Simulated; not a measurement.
# InSe: the structure under pressure, part 3 of 4

Aim: for InSe, follow the structure under pressure.

DFT PBE, scalar-relativistic, plane waves, PAW. The steps go on from the part before.

## Step 4: Cell and atoms relaxed at 6 GPa

The COD entry's cell or inner coordinates are ideal or old and differ from later refinements, so a difference from it is no clean test against experiment.

It takes the final geometry of step 3.

Contents of input.yaml:

```yaml
crystal:
  lattice:
    - [1.9994357124, 1.1543747468, 8.174818047]
    - [-1.9994357124, 1.1543747468, 8.174818047]
    - [0.0, -2.3087494936, 8.174818047]
  atoms:
    - { symbol: In, position: [-0.0008582462, -0.0008582462, -0.0008582462] }
    - { symbol: In, position: [0.1122440354, 0.1122440354, 0.1122440354] }
    - { symbol: Se, position: [0.6130389932, 0.6130389932, 0.6130389932] }
    - { symbol: Se, position: [0.8315752176, 0.8315752176, 0.8315752176] }
scf:
  occupations: { method: gaussian, width: 0.02 }
output:
  forces: true
  stress: true
  eigenvalues: true
hamiltonian:
  xc: pbe
basis:
  ecutwfc: 450
kpoints:
  mp_grid: { grid: [9, 9, 9] }
relax:
  f_tol: 0.004
  max_steps: 60
  cell: { stress_tol: 0.02, p_target: 6 }
```

The run is started by

```
$ dft run input.yaml --threads 4 --pin off --max-ram 10240MiB --backend cpu --events-out ev --progress --plain --runs-dir out
```

Output:

```text
Warning: RAYON_NUM_THREADS=4 ignored (pool sized by the plan → 4); use --threads N
basis.fft_grid_basis auto: the FFT boxes are laid along the combinations [[1, 0, -1], [0, 1, -1], [0, 0, 1]] of the cell's own vectors, 3.999, 3.999 and 8.495 Å long. The dense box has 30×30×60 points. Along the cell's own vectors, as sized, it would have 60×60×60, 4.00 times as many. Of the 6 symmetry operations that the crystal satisfies within crystal.symmetry.tolerance (time reversal apart; of a slab, those that keep its plane) the dense box along the cell's own vectors carries 6, and the one as laid loses 4 of those. basis.fft_grid_basis: typed keeps the cell's own vectors: state it where this run's energies or levels are differenced outside the engine with another run's, or held beside a run that keeps those vectors.
[... 9 set-up lines as earlier in the session ...]
Crystal: 4 atoms, lattice volume = 113.210 Å³
Basis set: ecut = 450 eV, 2435 PW (Γ), FFT grids on a1−a3, a2−a3, a3, exchange–correlation on 60×60×120 points (8 copies of the dense FFT grid, shifted against one another)
Bands: 35, of which v1, the nominal top of the filled ones, is band 29 counted from 1 (28 counted from 0)
[... 1 set-up line as earlier in the session ...]
Space group: R3m (ITA 160), of the structure as read, at distance tolerance 4.8e-5 Å
k-points: 85 of 729 (time reversal used)
[... 8 set-up lines as earlier in the session ...]
SCF iter   1: F=—  HF=-22135.830397 eV  |F-HF|=—  |Δ(HF+E_count)|=         —  Δρ=1.67e-3  dr2=8.59e-3  ethr=1.77e-3  ⟨swp⟩=7.1  Hψ=12481  notcnv=0
preconditioner: auto → Resta (q_TF=auto, 2.441 Å⁻¹)  ε∞=3.4  [insulator: Δε(μ)=0.576 eV  Ē_g=14.000 eV  σ=0.020 eV  W_gap=1.00  n_scr=30 (ndim 8)  ℏωp=21.5 eV  f_vac=0.067  D(μ)=0.00/eV (n_scr^D=0)  ε∞_Penn≈3.4]
SCF iter   2: F=—  HF=-22135.826723 eV  |F-HF|=—  |Δ(HF+E_count)|=   3.67e-3  Δρ=8.07e-4  dr2=6.01e-4  ethr=1.48e-5  ⟨swp⟩=2.2  Hψ=5679  notcnv=0  defer=97
SCF iter   3: F=—  HF=-22135.826765 eV  |F-HF|=—  |Δ(HF+E_count)|=   4.16e-5  Δρ=3.79e-4  dr2=1.45e-4  ethr=1.04e-6  ⟨swp⟩=2.0  Hψ=4323  notcnv=0  defer=97
SCF iter   4: F=—  HF=-22135.826850 eV  |F-HF|=—  |Δ(HF+E_count)|=   8.49e-5  Δρ=1.64e-4  dr2=3.42e-5  ethr=2.49e-7  ⟨swp⟩=2.0  Hψ=3469  notcnv=0  defer=97
SCF iter   5: F=—  HF=-22135.826869 eV  |F-HF|=—  |Δ(HF+E_count)|=   1.91e-5  Δρ=3.52e-5  dr2=1.87e-6  ethr=5.89e-8  ⟨swp⟩=2.1  Hψ=4528  notcnv=0  defer=97
SCF iter   6: F=—  HF=-22135.826870 eV  |F-HF|=—  |Δ(HF+E_count)|=   1.49e-6  Δρ=9.70e-6  dr2=1.92e-7  ethr=3.23e-9  ⟨swp⟩=2.0  Hψ=5173  notcnv=0  defer=97
SCF iter   7: F=-22135.826871 eV  HF=-22135.826871 eV  |F-HF|=4.66e-10  |Δ(HF+E_count)|=   1.54e-7  Δρ=3.64e-6  dr2=1.34e-8  ethr=1.72e-10  ⟨swp⟩=8.8  Hψ=12469  notcnv=0
SCF 1 converged in 7 iterations: F = -22135.826871 eV  dr2 = 1.34e-8
relax step   1: F+E_penalty+E_count = -22135.82687065 eV  Δ(F+E_penalty+E_count) = +0.000e0 eV  max|allowed force component| = 2.010e-4 eV/Å  Δτ_max = 0.0000 Å  P = +3.000 GPa  Ω = 113.210 Å³  (7 SCF iters, dr2 threshold 1.00e-7 eV, accepted)
Crystal: 4 atoms, lattice volume = 99.473 Å³
Basis set: ecut = 450 eV, 2175 PW (Γ), FFT grids on a1−a3, a2−a3, a3, exchange–correlation on 60×60×120 points (8 copies of the dense FFT grid, shifted against one another)
[... 2 set-up lines as earlier in the session ...]
iter 1 solved again at ethr=1.12e-3 eV; its pass at ethr=3.10e-3 eV (dr2=6.49e-1 eV) is discarded
SCF iter   1: F=—  HF=-22135.429593 eV  |F-HF|=—  |Δ(HF+E_count)|=         —  Δρ=1.37e-2  dr2=6.48e-1  ethr=1.12e-3  ⟨swp⟩=1.1  Hψ=15262  notcnv=0
preconditioner: auto → Resta (q_TF=auto, 2.494 Å⁻¹)  ε∞=3.5  [insulator: Δε(μ)=0.578 eV  Ē_g=14.377 eV  σ=0.020 eV  W_gap=1.00  n_scr=30 (ndim 8)  ℏωp=23.0 eV  f_vac=0.023  D(μ)=0.00/eV (n_scr^D=0)  ε∞_Penn≈3.5]
SCF iter   2: F=—  HF=-22135.302066 eV  |F-HF|=—  |Δ(HF+E_count)|=   1.28e-1  Δρ=5.70e-3  dr2=2.21e-2  ethr=1.12e-3  ⟨swp⟩=3.0  Hψ=4146  notcnv=0  defer=1
SCF iter   3: F=—  HF=-22135.297163 eV  |F-HF|=—  |Δ(HF+E_count)|=   4.90e-3  Δρ=2.67e-3  dr2=4.82e-3  ethr=3.81e-5  ⟨swp⟩=2.1  Hψ=6337  notcnv=0  defer=63
SCF iter   4: F=—  HF=-22135.297645 eV  |F-HF|=—  |Δ(HF+E_count)|=   4.82e-4  Δρ=6.88e-4  dr2=4.73e-4  ethr=8.31e-6  ⟨swp⟩=2.0  Hψ=5824  notcnv=0  defer=63
SCF iter   5: F=—  HF=-22135.297837 eV  |F-HF|=—  |Δ(HF+E_count)|=   1.92e-4  Δρ=2.36e-4  dr2=6.12e-5  ethr=8.15e-7  ⟨swp⟩=2.0  Hψ=5489  notcnv=0  defer=63
SCF iter   6: F=—  HF=-22135.297889 eV  |F-HF|=—  |Δ(HF+E_count)|=   5.18e-5  Δρ=5.93e-5  dr2=5.08e-6  ethr=1.06e-7  ⟨swp⟩=3.0  Hψ=4639  notcnv=0  defer=63
SCF iter   7: F=—  HF=-22135.297898 eV  |F-HF|=—  |Δ(HF+E_count)|=   9.11e-6  Δρ=1.83e-5  dr2=4.05e-7  ethr=8.76e-9  ⟨swp⟩=2.0  Hψ=3697  notcnv=0  defer=63
SCF iter   8: F=-22135.297898 eV  HF=-22135.297898 eV  |F-HF|=3.40e-8  |Δ(HF+E_count)|=   6.57e-7  Δρ=4.35e-6  dr2=2.58e-8  ethr=6.90e-10  ⟨swp⟩=8.3  Hψ=11914  notcnv=0
SCF 2 converged in 8 iterations: F = -22135.297898 eV  dr2 = 2.58e-8
relax step   2: F+E_penalty+E_count = -22135.29789835 eV  Δ(F+E_penalty+E_count) = +5.290e-1 eV  max|allowed force component| = 3.664e-1 eV/Å  Δτ_max = 0.1718 Å  P = +9.241 GPa  Ω = 99.473 Å³  energy of the carried Pulay correction = +2.235e-3 eV  (8 SCF iters, dr2 threshold 4.00e-7 eV, rejected (line search))
Crystal: 4 atoms, lattice volume = 106.572 Å³
Basis set: ecut = 450 eV, 2301 PW (Γ), FFT grids on a1−a3, a2−a3, a3, exchange–correlation on 60×60×120 points (8 copies of the dense FFT grid, shifted against one another)
iter 1 solved again at ethr=4.52e-4 eV; its pass at ethr=3.10e-3 eV (dr2=2.62e-1 eV) is discarded
SCF iter   1: F=—  HF=-22135.660440 eV  |F-HF|=—  |Δ(HF+E_count)|=         —  Δρ=1.27e-2  dr2=2.59e-1  ethr=4.52e-4  ⟨swp⟩=1.1  Hψ=15462  notcnv=0
preconditioner: auto → Resta (q_TF=auto, 2.465 Å⁻¹)  ε∞=3.5  [insulator: Δε(μ)=1.005 eV  Ē_g=14.145 eV  σ=0.020 eV  W_gap=1.00  n_scr=30 (ndim 8)  ℏωp=22.2 eV  f_vac=0.049  D(μ)=0.00/eV (n_scr^D=0)  ε∞_Penn≈3.5]
SCF iter   2: F=—  HF=-22135.597646 eV  |F-HF|=—  |Δ(HF+E_count)|=   6.28e-2  Δρ=5.47e-3  dr2=2.26e-2  ethr=4.47e-4  ⟨swp⟩=2.9  Hψ=4076  notcnv=0
SCF iter   3: F=—  HF=-22135.594384 eV  |F-HF|=—  |Δ(HF+E_count)|=   3.26e-3  Δρ=1.66e-3  dr2=2.42e-3  ethr=3.90e-5  ⟨swp⟩=2.3  Hψ=5311  notcnv=0
SCF iter   4: F=—  HF=-22135.595462 eV  |F-HF|=—  |Δ(HF+E_count)|=   1.08e-3  Δρ=6.00e-4  dr2=4.00e-4  ethr=4.17e-6  ⟨swp⟩=2.0  Hψ=5950  notcnv=0
SCF iter   5: F=—  HF=-22135.595781 eV  |F-HF|=—  |Δ(HF+E_count)|=   3.20e-4  Δρ=1.68e-4  dr2=4.02e-5  ethr=6.90e-7  ⟨swp⟩=2.0  Hψ=5684  notcnv=0
SCF iter   6: F=—  HF=-22135.595823 eV  |F-HF|=—  |Δ(HF+E_count)|=   4.17e-5  Δρ=5.87e-5  dr2=6.77e-6  ethr=6.94e-8  ⟨swp⟩=2.0  Hψ=5440  notcnv=0
SCF iter   7: F=—  HF=-22135.595835 eV  |F-HF|=—  |Δ(HF+E_count)|=   1.19e-5  Δρ=2.08e-5  dr2=5.71e-7  ethr=1.17e-8  ⟨swp⟩=2.0  Hψ=3740  notcnv=0
SCF iter   8: F=—  HF=-22135.595836 eV  |F-HF|=—  |Δ(HF+E_count)|=   1.61e-6  Δρ=4.70e-6  dr2=3.10e-8  ethr=9.84e-10  ⟨swp⟩=2.0  Hψ=4590  notcnv=0
SCF iter   9: F=—  HF=-22135.595836 eV  |F-HF|=—  |Δ(HF+E_count)|=   8.07e-8  Δρ=1.58e-6  dr2=2.85e-9  ethr=5.35e-11  ⟨swp⟩=2.0  Hψ=5270  notcnv=0
SCF iter  10: F=—  HF=-22135.595836 eV  |F-HF|=—  |Δ(HF+E_count)|=   2.36e-9  Δρ=5.84e-7  dr2=4.10e-10  ethr=4.91e-12  ⟨swp⟩=2.0  Hψ=5270  notcnv=0
SCF iter  11: F=—  HF=-22135.595836 eV  |F-HF|=—  |Δ(HF+E_count)|=  1.02e-10  Δρ=1.73e-7  dr2=4.27e-11  ethr=1.00e-12  ⟨swp⟩=2.0  Hψ=5440  notcnv=0
SCF iter  12: F=-22135.595836 eV  HF=-22135.595836 eV  |F-HF|=7.28e-12  |Δ(HF+E_count)|=  1.82e-11  Δρ=7.13e-8  dr2=5.84e-12  ethr=1.00e-12  ⟨swp⟩=6.0  Hψ=13620  notcnv=0
the search or the solves at the SCF's close seem to have found levels that the self-consistency loop had missed (the run counts 3). By its estimate they hold under 1e-12 electrons; where the run keeps them, the occupations were computed again with them
SCF 3 converged in 12 iterations: F = -22135.595836 eV  dr2 = 5.84e-12
relax step   3: F+E_penalty+E_count = -22135.59583641 eV  Δ(F+E_penalty+E_count) = +2.310e-1 eV  max|allowed force component| = 9.338e-1 eV/Å  Δτ_max = 0.0492 Å  P = +6.409 GPa  Ω = 106.572 Å³  energy of the carried Pulay correction = +1.045e-3 eV  (12 SCF iters, accepted)
Crystal: 4 atoms, lattice volume = 106.707 Å³
Basis set: ecut = 450 eV, 2289 PW (Γ), FFT grids on a1−a3, a2−a3, a3, exchange–correlation on 60×60×120 points (8 copies of the dense FFT grid, shifted against one another)
iter 1 solved again at ethr=4.58e-5 eV; its pass at ethr=3.10e-3 eV (dr2=2.66e-2 eV) is discarded
SCF iter   1: F=—  HF=-22135.664053 eV  |F-HF|=—  |Δ(HF+E_count)|=         —  Δρ=6.03e-3  dr2=2.71e-2  ethr=4.58e-5  ⟨swp⟩=2.1  Hψ=14040  notcnv=0
preconditioner: auto → Resta (q_TF=auto, 2.465 Å⁻¹)  ε∞=3.5  [insulator: Δε(μ)=0.661 eV  Ē_g=14.153 eV  σ=0.020 eV  W_gap=1.00  n_scr=30 (ndim 8)  ℏωp=22.2 eV  f_vac=0.047  D(μ)=0.00/eV (n_scr^D=0)  ε∞_Penn≈3.5]
SCF iter   2: F=—  HF=-22135.655400 eV  |F-HF|=—  |Δ(HF+E_count)|=   8.65e-3  Δρ=2.37e-3  dr2=3.31e-3  ethr=4.58e-5  ⟨swp⟩=2.8  Hψ=5298  notcnv=0
SCF iter   3: F=—  HF=-22135.654820 eV  |F-HF|=—  |Δ(HF+E_count)|=   5.80e-4  Δρ=5.01e-4  dr2=1.60e-4  ethr=5.70e-6  ⟨swp⟩=2.0  Hψ=5102  notcnv=0
SCF iter   4: F=—  HF=-22135.654957 eV  |F-HF|=—  |Δ(HF+E_count)|=   1.38e-4  Δρ=1.41e-4  dr2=3.79e-5  ethr=2.75e-7  ⟨swp⟩=3.0  Hψ=5470  notcnv=0
SCF iter   5: F=—  HF=-22135.654966 eV  |F-HF|=—  |Δ(HF+E_count)|=   8.90e-6  Δρ=4.88e-5  dr2=3.76e-6  ethr=6.53e-8  ⟨swp⟩=2.0  Hψ=5437  notcnv=0
SCF iter   6: F=—  HF=-22135.654967 eV  |F-HF|=—  |Δ(HF+E_count)|=   1.04e-6  Δρ=1.49e-5  dr2=4.44e-7  ethr=6.48e-9  ⟨swp⟩=2.0  Hψ=5440  notcnv=0
SCF iter   7: F=-22135.654968 eV  HF=-22135.654968 eV  |F-HF|=2.65e-8  |Δ(HF+E_count)|=   4.71e-7  Δρ=6.31e-6  dr2=8.44e-8  ethr=6.90e-10  ⟨swp⟩=5.1  Hψ=12789  notcnv=0
SCF 4 converged in 7 iterations: F = -22135.654968 eV  dr2 = 8.44e-8
relax step   4: F+E_penalty+E_count = -22135.65496790 eV  Δ(F+E_penalty+E_count) = -5.913e-2 eV  max|allowed force component| = 1.387e-1 eV/Å  Δτ_max = 0.0581 Å  P = +5.545 GPa  Ω = 106.707 Å³  energy of the carried Pulay correction = +1.023e-3 eV  (7 SCF iters, dr2 threshold 4.00e-7 eV, accepted)
Crystal: 4 atoms, lattice volume = 105.955 Å³
iter 1 solved again at ethr=1.36e-6 eV; its pass at ethr=3.10e-3 eV (dr2=7.90e-4 eV) is discarded
SCF iter   1: F=—  HF=-22135.627871 eV  |F-HF|=—  |Δ(HF+E_count)|=         —  Δρ=1.05e-3  dr2=6.64e-4  ethr=1.36e-6  ⟨swp⟩=3.0  Hψ=15189  notcnv=0
preconditioner: auto → Resta (q_TF=auto, 2.468 Å⁻¹)  ε∞=3.5  [insulator: Δε(μ)=0.676 eV  Ē_g=14.177 eV  σ=0.020 eV  W_gap=1.00  n_scr=30 (ndim 8)  ℏωp=22.2 eV  f_vac=0.045  D(μ)=0.00/eV (n_scr^D=0)  ε∞_Penn≈3.5]
SCF iter   2: F=—  HF=-22135.627652 eV  |F-HF|=—  |Δ(HF+E_count)|=   2.19e-4  Δρ=4.54e-4  dr2=1.53e-4  ethr=1.14e-6  ⟨swp⟩=2.0  Hψ=3825  notcnv=0
SCF iter   3: F=—  HF=-22135.627618 eV  |F-HF|=—  |Δ(HF+E_count)|=   3.37e-5  Δρ=1.05e-4  dr2=1.53e-5  ethr=2.64e-7  ⟨swp⟩=2.0  Hψ=4350  notcnv=0
SCF iter   4: F=—  HF=-22135.627620 eV  |F-HF|=—  |Δ(HF+E_count)|=   1.64e-6  Δρ=3.11e-5  dr2=2.82e-6  ethr=2.65e-8  ⟨swp⟩=2.0  Hψ=5270  notcnv=0
SCF iter   5: F=-22135.627620 eV  HF=-22135.627620 eV  |F-HF|=2.47e-7  |Δ(HF+E_count)|=   4.18e-7  Δρ=1.41e-5  dr2=2.42e-7  ethr=6.90e-10  ⟨swp⟩=3.3  Hψ=13356  notcnv=0
SCF 5 converged in 5 iterations: F = -22135.627620 eV  dr2 = 2.42e-7
relax step   5: F+E_penalty+E_count = -22135.62761979 eV  Δ(F+E_penalty+E_count) = +2.735e-2 eV  max|allowed force component| = 9.895e-2 eV/Å  Δτ_max = 0.0136 Å  P = +6.227 GPa  Ω = 105.955 Å³  energy of the carried Pulay correction = +1.146e-3 eV  (5 SCF iters, dr2 threshold 4.00e-7 eV, accepted)
Crystal: 4 atoms, lattice volume = 106.001 Å³
iter 1 solved again at ethr=1.10e-6 eV; its pass at ethr=3.10e-3 eV (dr2=6.41e-4 eV) is discarded
SCF iter   1: F=—  HF=-22135.630528 eV  |F-HF|=—  |Δ(HF+E_count)|=         —  Δρ=6.57e-4  dr2=6.46e-4  ethr=1.10e-6  ⟨swp⟩=3.0  Hψ=15050  notcnv=0
preconditioner: auto → Resta (q_TF=auto, 2.467 Å⁻¹)  ε∞=3.5  [insulator: Δε(μ)=0.697 eV  Ē_g=14.158 eV  σ=0.020 eV  W_gap=1.00  n_scr=30 (ndim 8)  ℏωp=22.2 eV  f_vac=0.044  D(μ)=0.00/eV (n_scr^D=0)  ε∞_Penn≈3.5]
SCF iter   2: F=—  HF=-22135.630370 eV  |F-HF|=—  |Δ(HF+E_count)|=   1.58e-4  Δρ=2.57e-4  dr2=6.55e-5  ethr=1.10e-6  ⟨swp⟩=2.9  Hψ=4585  notcnv=0
SCF iter   3: F=—  HF=-22135.630354 eV  |F-HF|=—  |Δ(HF+E_count)|=   1.57e-5  Δρ=1.04e-4  dr2=1.30e-5  ethr=1.13e-7  ⟨swp⟩=2.6  Hψ=4545  notcnv=0
SCF iter   4: F=—  HF=-22135.630353 eV  |F-HF|=—  |Δ(HF+E_count)|=   1.76e-6  Δρ=2.55e-5  dr2=8.82e-7  ethr=2.25e-8  ⟨swp⟩=2.1  Hψ=5299  notcnv=0
SCF iter   5: F=-22135.630352 eV  HF=-22135.630352 eV  |F-HF|=4.54e-9  |Δ(HF+E_count)|=   1.33e-7  Δρ=9.18e-6  dr2=1.08e-7  ethr=6.90e-10  ⟨swp⟩=5.8  Hψ=12930  notcnv=0
SCF 6 converged in 5 iterations: F = -22135.630352 eV  dr2 = 1.08e-7
relax step   6: F+E_penalty+E_count = -22135.63035242 eV  Δ(F+E_penalty+E_count) = -2.733e-3 eV  max|allowed force component| = 2.617e-3 eV/Å  Δτ_max = 0.0059 Å  P = +6.007 GPa  Ω = 106.001 Å³  energy of the carried Pulay correction = +1.138e-3 eV  (5 SCF iters, dr2 threshold 4.00e-7 eV, accepted)
Initial wavefunctions: pseudopotential atomic-orbital guess (no wavefunctions were taken with the density)
iter 1 solved again at ethr=3.11e-7 eV; its pass at ethr=3.10e-3 eV (dr2=1.81e-4 eV) is discarded
SCF iter   1: F=—  HF=-22135.629363 eV  |F-HF|=—  |Δ(HF+E_count)|=         —  Δρ=7.11e-5  dr2=9.64e-7  ethr=3.11e-7  ⟨swp⟩=3.0  Hψ=18833  notcnv=0
preconditioner: auto → Resta (q_TF=auto, 2.467 Å⁻¹)  ε∞=3.5  [insulator: Δε(μ)=0.703 eV  Ē_g=14.158 eV  σ=0.020 eV  W_gap=1.00  n_scr=30 (ndim 8)  ℏωp=22.2 eV  f_vac=0.044  D(μ)=0.00/eV (n_scr^D=0)  ε∞_Penn≈3.5]
SCF iter   2: F=—  HF=-22135.629367 eV  |F-HF|=—  |Δ(HF+E_count)|=   3.74e-6  Δρ=3.60e-5  dr2=2.71e-7  ethr=1.66e-9  ⟨swp⟩=2.0  Hψ=5158  notcnv=0
SCF iter   3: F=—  HF=-22135.629367 eV  |F-HF|=—  |Δ(HF+E_count)|=   3.36e-7  Δρ=6.62e-6  dr2=2.22e-8  ethr=4.66e-10  ⟨swp⟩=2.0  Hψ=4587  notcnv=0
SCF iter   4: F=—  HF=-22135.629367 eV  |F-HF|=—  |Δ(HF+E_count)|=   1.31e-8  Δρ=1.05e-6  dr2=2.23e-9  ethr=3.83e-11  ⟨swp⟩=3.0  Hψ=4946  notcnv=0
SCF iter   5: F=—  HF=-22135.629367 eV  |F-HF|=—  |Δ(HF+E_count)|=  7.46e-10  Δρ=4.95e-7  dr2=3.94e-10  ethr=3.84e-12  ⟨swp⟩=2.0  Hψ=3448  notcnv=0
SCF iter   6: F=—  HF=-22135.629367 eV  |F-HF|=—  |Δ(HF+E_count)|=  3.75e-10  Δρ=1.37e-7  dr2=3.56e-11  ethr=1.00e-12  ⟨swp⟩=2.0  Hψ=5270  notcnv=0
SCF iter   7: F=-22135.629367 eV  HF=-22135.629367 eV  |F-HF|=3.64e-12  |Δ(HF+E_count)|=  7.28e-12  Δρ=4.07e-8  dr2=2.11e-12  ethr=1.00e-12  ⟨swp⟩=5.9  Hψ=13439  notcnv=0
SCF 7 converged in 7 iterations: F = -22135.629367 eV  dr2 = 2.11e-12
relax step   7: F+E_penalty+E_count = -22135.62936724 eV  Δ(F+E_penalty+E_count) = +9.852e-4 eV  max|allowed force component| = 2.590e-3 eV/Å  Δτ_max = 0.0000 Å  P = +6.000 GPa  Ω = 106.001 Å³  stress off target by 1.69e-2 GPa  SCF on the basis re-selected at this cell (its energy is not comparable with the rows above)  (7 SCF iters)
basis re-selected at this cell: Δ(F+E_penalty+E_count) = +9.852e-4 eV, ΔP = -0.007 GPa vs the last step (what re-selecting the basis moved, of the pressure what is left beyond the Pulay correction that the steps carried, after the strain that the cell walked since its last selection, with what the two solves' SCF thresholds leave and, on support functions, any second-order correction that the steps lacked; it is no measure of the basis error at this ecutwfc). This SCF's stress stands 1.69e-2 GPa from its target on what of the cell is left free (relax.cell.stress_tol is 2.00e-2 GPa) and its largest allowed force component is 2.59e-3 eV/Å (relax.f_tol is 4.00e-3 eV/Å): within both
SCF converged after 7 iterations
Free energy (F): -22135.629367 eV
Harris-Foulkes:  -22135.629367 eV  (|F-HF|=3.64e-12)
Internal energy: -22135.629367 eV  (E = F + TS)
E sigma→0 (E₀):  -22135.629367 eV
Fermi energy:    8.967105 eV
--- Per-component energies (eV) ---
  E_band       = -842.488386
  E_kinetic    = 726.258159
  E_local      = -7540.799903  (includes V_loc(G=0)·N_el)
  E_nonlocal   = -457.240545
  E_hartree    = 3497.522652
  E_xc         = -640.506734
  E_vxc        = -396.931450  (∫ρ·V_xc dr)
  E_paw        = -12132.462241  (= ΣΔE_a)
  E_vpaw       = -168.819051  (= ΣTr[D̂ρ^β])
  E_aug_tail   = -0.000903  (compensation charges beyond the density's cutoff)
  E_ewald      = -5588.399852
  E_smearing   = -0.000000  (= −TS)
  E_closure    = 0.000000  (closes the sum)
  Σ components = -22135.629367   (vs F -22135.629367, Δ=0.00e0)
--- Forces (eV/Å), atoms counted from 1 ---
  atom   1  In    -0.00000000     0.00000000     0.00258980
  atom   2  In     0.00000000     0.00000000    -0.00253744
  atom   3  Se     0.00000000    -0.00000000    -0.00155026
  atom   4  Se    -0.00000000    -0.00000000     0.00149789
  max |Σ_I F_I| component: 2.31e-8 eV/Å
--- Stress (GPa, compression-positive) ---
        6.008859       0.000000      -0.000000
        0.000000       6.008859       0.000000
       -0.000000       0.000000       5.983127
  P = ⅓ Tr σ = 6.0003 GPa (60.003 kbar)
--- Band table (eV; the first three rows and the last of 85) ---
  k-point 0: bands = ["-38.9403", "-38.9403", "-38.9334", "-38.9334", "-38.9240", "-38.9240", "-38.9200", "-38.9200", "-38.9172", "-38.9144", "-6.3410", "-6.1204", "-6.1204", "-6.0169", "-6.0169", "-6.0122", "-6.0122", "-5.8081", "-5.8081", "-5.7913", "-5.3859", "-4.6018", "1.7771", "5.2257", "6.7117", "7.1961", "7.1961", "7.5269", "7.5269", "10.8839", "11.0269", "13.1155", "13.1155", "13.4501", "14.2108"]
  k-point 1: bands = ["-38.9403", "-38.9403", "-38.9334", "-38.9333", "-38.9240", "-38.9240", "-38.9200", "-38.9200", "-38.9172", "-38.9144", "-6.3409", "-6.1926", "-6.1188", "-6.0736", "-6.0168", "-6.0065", "-6.0039", "-5.8449", "-5.8094", "-5.7382", "-5.2104", "-4.4763", "1.8982", "4.8839", "6.3077", "6.9768", "7.0123", "7.3953", "7.4036", "11.0371", "11.5847", "12.4619", "13.2124", "13.4364", "14.0105"]
  k-point 2: bands = ["-38.9403", "-38.9401", "-38.9334", "-38.9332", "-38.9240", "-38.9240", "-38.9201", "-38.9200", "-38.9171", "-38.9143", "-6.3704", "-6.2786", "-6.1885", "-6.1175", "-6.0278", "-5.9807", "-5.9795", "-5.8669", "-5.8126", "-5.6861", "-4.8044", "-4.1623", "2.1945", "4.0999", "5.1376", "6.6301", "6.7272", "7.0831", "7.5053", "10.8271", "11.0134", "12.7218", "12.9690", "13.3919", "14.9100"]
  k-point 84: bands = ["-38.9403", "-38.9403", "-38.9334", "-38.9333", "-38.9240", "-38.9240", "-38.9200", "-38.9200", "-38.9172", "-38.9144", "-6.3406", "-6.1702", "-6.1195", "-6.1009", "-6.0167", "-6.0063", "-6.0038", "-5.8600", "-5.8090", "-5.7395", "-5.0603", "-4.6432", "2.4302", "3.8840", "6.4702", "6.6772", "6.9404", "7.4947", "8.6152", "10.0335", "11.5311", "12.4994", "13.0399", "13.8346", "14.7559"]
--- Relaxed structure (6 steps of the walk, 5 accepted, 1 SCFs on fresh bases) ---
  F+E_penalty+E_count = -22135.62936724 eV   max|allowed force component| = 2.590e-3 eV/Å   (the final SCF, on the basis selected at the relaxed cell)
  cell:  # Å, volume = 106.0007 Å³
    - [1.9609678780258588, 1.132165332250439, 7.9575063551423195]
    - [-1.9609678780258588, 1.132165332250439, 7.9575063551423195]
    - [-6.6476045776190145e-34, -2.264330664500876, 7.9575063551423195]
  atoms:
    - { symbol: In, position: [-0.0014882310160764499, -0.0014882310160764499, -0.0014882310160764505] }
    - { symbol: In, position: [0.11295000711946054, 0.11295000711946054, 0.11295000711946053] }
    - { symbol: Se, position: [0.6100099039989537, 0.6100099039989537, 0.6100099039989537] }
    - { symbol: Se, position: [0.8345283198976622, 0.8345283198976622, 0.8345283198976622] }
```

Wall time 72 s (4 threads of Intel Xeon Platinum 8259CL at 2.50GHz (Skylake/Cascade Lake), shared host); peak memory 0.69 GiB.

Step by step:

```
step  E - E(step 1) (eV/cell)  largest force component (eV/Å)  pressure (GPa)  volume (Å³)
   1                   0.0000                          0.0002            3.00       113.21
   2                   0.5290                          0.3664            9.24        99.47
   3                   0.2310                          0.9338            6.41       106.57
   4                   0.1719                          0.1387            5.55       106.71
   5                   0.1993                          0.0989            6.23       105.95
   6                   0.1965                          0.0026            6.01       106.00
   7                   0.1975                          0.0026            6.00       106.00
```

Step 1 is the start. Step 7 repeats the geometry before it on a plane-wave basis chosen anew for that cell, so its energy need not be comparable with the rows above. Step 2 was tried and not accepted.

Lengths and angles in the start's conventional setting:

«Before» is this run's own start.

|  | before | after | change |
| --- | --- | --- | --- |
| a (Å) | 3.999 | 3.922 | -1.9 % |
| b (Å) | 3.999 | 3.922 | -1.9 % |
| c (Å) | 24.524 | 23.873 | -2.7 % |
| volume (Å³/atom) | 28.30 | 26.50 | -6.4 % |
| shortest distance (Å) | 2.645 | 2.616 | -1.1 % |
| space group (0.01 Å) | R3m | R3m | same |

The run keeps the 6 symmetry operations of the start, so it could not have lowered the symmetry.

(Continued in part 4 of 4.)
